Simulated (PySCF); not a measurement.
# O4Si4: levels of theory, part 2 of 4

The task, for O4Si4: compare levels of theory; the runs are relaxation and vibrations and intensities.

PySCF 2.14.0; relaxation, pbe, def2-tzvp, and further levels as typed in the inputs.

## Step 3: Vibrations and intensities: vibrations and intensities, pbe, def2-tzvp

It takes the final geometry of step 2.

The input, run.py:

```python
from pyscf import gto, dft
from pyscf.hessian import thermo
import numpy as np
mol = gto.M(atom="mol.xyz", basis="def2-tzvp", charge=1, spin=1, verbose=4)
mf = dft.UKS(mol, xc="pbe").density_fit().run(conv_tol=1e-9)
for i in range(6):  # look for a lower solution of the same spin
    mo, _, ok, _ = mf.stability(return_status=True)
    if ok: break
    mf.kernel(mf.make_rdm1(mo, mf.mo_occ))
print(f"converged SCF energy = {mf.e_tot:.10f}, stable: {ok}")
mol.verbose = 0; x = mol.atom_coords(); n = x.size; h = np.zeros((n, n + 3))
def point(d):  # for finite differences of the forces
    m = mol.set_geom_(x + d.reshape(-1, 3), unit="Bohr", inplace=False); s = dft.UKS(m, xc="pbe").density_fit()
    s.grids.level = 4
    s.run(mf.make_rdm1(), conv_tol=1e-10); g = s.nuc_grad_method(); g.grid_response = True
    return np.append(g.kernel(), s.dip_moment(unit="AU", verbose=0))
for k in range(n): d = np.zeros(n); d[k] = 0.01; h[k] = (point(d) - point(-d)) / 0.02
H = (h[:, :n] + h[:, :n].T) / 2
f = thermo.harmonic_analysis(mol, H.reshape(mol.natm, 3, mol.natm, 3).transpose(0, 2, 1, 3))
print("harmonic vibrations: frequency (1/cm), infrared intensity (km/mol)")
for w, q in zip(f["freq_wavenumber"], f["norm_mode"]): t = q.ravel() @ h[:, n:]; print(f"  {w.real - w.imag:9.2f} {974.88 * t @ t:9.2f}")
```

Command:

```
$ python run.py
```

The program printed:

```text
[INPUT] num. atoms = 8
[INPUT] num. electrons = 87
[INPUT] charge = 1
[INPUT] spin (= nelec alpha-beta = 2S) = 1
[INPUT] symmetry False subgroup None
[INPUT] Mole.unit = angstrom
[INPUT] Symbol           X                Y                Z      unit          X                Y                Z       unit  Magmom
[INPUT]  1 Si     0.764735620000  -1.874614910000   1.329157250000 AA    1.445140879499  -3.542508768926   2.511743178980 Bohr   0.0
[INPUT]  2 O      0.655348000000  -2.531298150000  -0.160942600000 AA    1.238428236281  -4.783460243118  -0.304137435775 Bohr   0.0
[INPUT]  3 Si    -0.279119400000  -2.144670010000  -1.543233350000 AA   -0.527459222053  -4.052838946468  -2.916288377795 Bohr   0.0
[INPUT]  4 O     -0.944656420000  -0.655805430000  -1.003339860000 AA   -1.785141915612  -1.239292653703  -1.896037545259 Bohr   0.0
[INPUT]  5 Si    -0.781539200000   0.662830080000  -0.036536960000 AA   -1.476895043612   1.252567318324  -0.069044847824 Bohr   0.0
[INPUT]  6 O      0.414802050000  -0.115903140000   1.161741380000 AA    0.783862270408  -0.219025191577   2.195373035774 Bohr   0.0
[INPUT]  7 Si     2.096187820000   0.260688660000   1.904911390000 AA    3.961220885449   0.492630171180   3.599760818665 Bohr   0.0
[INPUT]  8 O      2.276212440000  -1.404113130000   1.902416940000 AA    4.301418112928  -2.653389263606   3.595046991333 Bohr   0.0

nuclear repulsion = 679.700889399619
number of shells = 96
number of NR pGTOs = 436
number of NR cGTOs = 272
basis = def2-tzvp
ecp = {}

******** <class 'pyscf.df.df_jk.DFUKS'> ********
method = DFUKS
initial guess = minao
damping factor = 0
level_shift factor = 0
DIIS = <class 'pyscf.scf.diis.CDIIS'>
diis_start_cycle = 1
diis_space = 8
diis_damp = 0
SCF conv_tol = 1e-09
SCF conv_tol_grad = None
SCF max_cycles = 50
direct_scf = False
number electrons alpha = 44  beta = 43
XC library pyscf.dft.libxc version 7.0.0
    S. Lehtola, C. Steigemann, M. J.T. Oliveira, and M. A.L. Marques.,  SoftwareX 7, 1–5 (2018)
XC functionals = pbe
    J. P. Perdew, K. Burke, and M. Ernzerhof.,  Phys. Rev. Lett. 77, 3865 (1996)
    J. P. Perdew, K. Burke, and M. Ernzerhof.,  Phys. Rev. Lett. 78, 1396 (1997)
    J. P. Perdew, K. Burke, and M. Ernzerhof.,  Phys. Rev. Lett. 77, 3865 (1996)
    J. P. Perdew, K. Burke, and M. Ernzerhof.,  Phys. Rev. Lett. 78, 1396 (1997)
radial grids:
    Treutler-Ahlrichs [JCP 102, 346 (1995); DOI:10.1063/1.469408] (M4) radial grids

becke partition: Becke, JCP 88, 2547 (1988); DOI:10.1063/1.454033
pruning grids: <function nwchem_prune at 0x7ece1df85bc0>
grids dens level: 3
symmetrized grids: False
atomic radii adjust function: <function treutler_atomic_radii_adjust at 0x7ece1df868e0>
small_rho_cutoff = 0
Set gradient conv threshold to 3.16228e-05
tot grids = 133048
init E= -1459.27205613047
[... the frontier-level lines of each cycle are left out ...]


cycle= 1 E= -1457.61896173827  delta_E= 1.65  |g|=  1.2  |ddm|= 2.01
cycle= 2 E= -1452.17382274968  delta_E= 5.45  |g|= 3.44  |ddm|= 2.41
cycle= 3 E= -1457.94865470858  delta_E= -5.77  |g|= 0.586  |ddm|= 2.12
cycle= 4 E= -1458.05463052205  delta_E= -0.106  |g|= 0.438  |ddm|= 0.763
cycle= 5 E= -1458.11375958363  delta_E= -0.0591  |g|= 0.157  |ddm|= 0.297
cycle= 6 E= -1458.12501818279  delta_E= -0.0113  |g|= 0.0593  |ddm|= 0.171
cycle= 7 E= -1458.12599471917  delta_E= -0.000977  |g|= 0.0342  |ddm|= 0.0459
cycle= 8 E= -1458.12642536515  delta_E= -0.000431  |g|= 0.00676  |ddm|= 0.0232
cycle= 9 E= -1458.1264464055  delta_E= -2.1e-05  |g|= 0.00205  |ddm|= 0.00946
cycle= 10 E= -1458.12644870342  delta_E= -2.3e-06  |g|= 0.000843  |ddm|= 0.00358
cycle= 11 E= -1458.12644923042  delta_E= -5.27e-07  |g|= 0.000347  |ddm|= 0.00148
cycle= 12 E= -1458.12644932127  delta_E= -9.09e-08  |g|= 0.000212  |ddm|= 0.000533
cycle= 13 E= -1458.126449358  delta_E= -3.67e-08  |g|= 0.000151  |ddm|= 0.000381
cycle= 14 E= -1458.12644937736  delta_E= -1.94e-08  |g|= 7.27e-05  |ddm|= 0.000245
cycle= 15 E= -1458.12644938028  delta_E= -2.91e-09  |g|= 0.000105  |ddm|= 0.000166
cycle= 16 E= -1458.12644938645  delta_E= -6.18e-09  |g|= 3.49e-05  |ddm|= 0.000133
cycle= 17 E= -1458.12644938796  delta_E= -1.5e-09  |g|= 1.19e-05  |ddm|= 0.000107
cycle= 18 E= -1458.12644938808  delta_E= -1.2e-10  |g|= 8.6e-06  |ddm|= 3.1e-05
Extra cycle  E= -1458.12644938793  delta_E= 1.47e-10  |g|= 2.21e-05  |ddm|= 2.16e-05
converged SCF energy = -1458.12644938793  <S^2> = 0.7527162  2S+1 = 2.0027144
uhf_internal: lowest eigs of H = [1.05671543 1.06728043 1.07698653]
<class 'pyscf.df.df_jk.DFUKS'> wavefunction is stable in the internal stability analysis
converged SCF energy = -1458.1264493879, stable: True
harmonic vibrations: frequency (1/cm), infrared intensity (km/mol)
      72.40      0.13
      95.50      1.29
     145.20      0.66
     171.48      2.51
     199.98      0.80
     228.76      4.12
     282.35     36.98
     356.85    148.82
     374.83     38.62
     483.55     17.04
     491.55      6.83
     544.98     10.76
     604.40      7.47
     631.46    305.24
     789.59     62.67
     807.69    107.31
     891.00    287.32
     973.23    577.78
```

Wall time 49 min (2 threads of Intel Xeon Platinum 8375C at 2.90GHz (Ice Lake), shared host).

Harmonic frequencies from the force constants, with isotope-averaged masses (PySCF's default) and rigid motions projected out (i: imaginary):

| mode | cm⁻¹ | IR (km/mol) |
| --- | --- | --- |
| 1 | 72 | 0.1 |
| 2 | 96 | 1.3 |
| 3 | 145 | 0.7 |
| 4 | 171 | 2.5 |
| 5 | 200 | 0.8 |
| 6 | 229 | 4.1 |
| 7 | 282 | 37.0 |
| 8 | 357 | 148.8 |
| 9 | 375 | 38.6 |
| 10 | 484 | 17.0 |
| 11 | 492 | 6.8 |
| 12 | 545 | 10.8 |
| 13 | 604 | 7.5 |
| 14 | 631 | 305.2 |
| 15 | 790 | 62.7 |
| 16 | 808 | 107.3 |
| 17 | 891 | 287.3 |
| 18 | 973 | 577.8 |

(Part 2 of 4 ends here.)
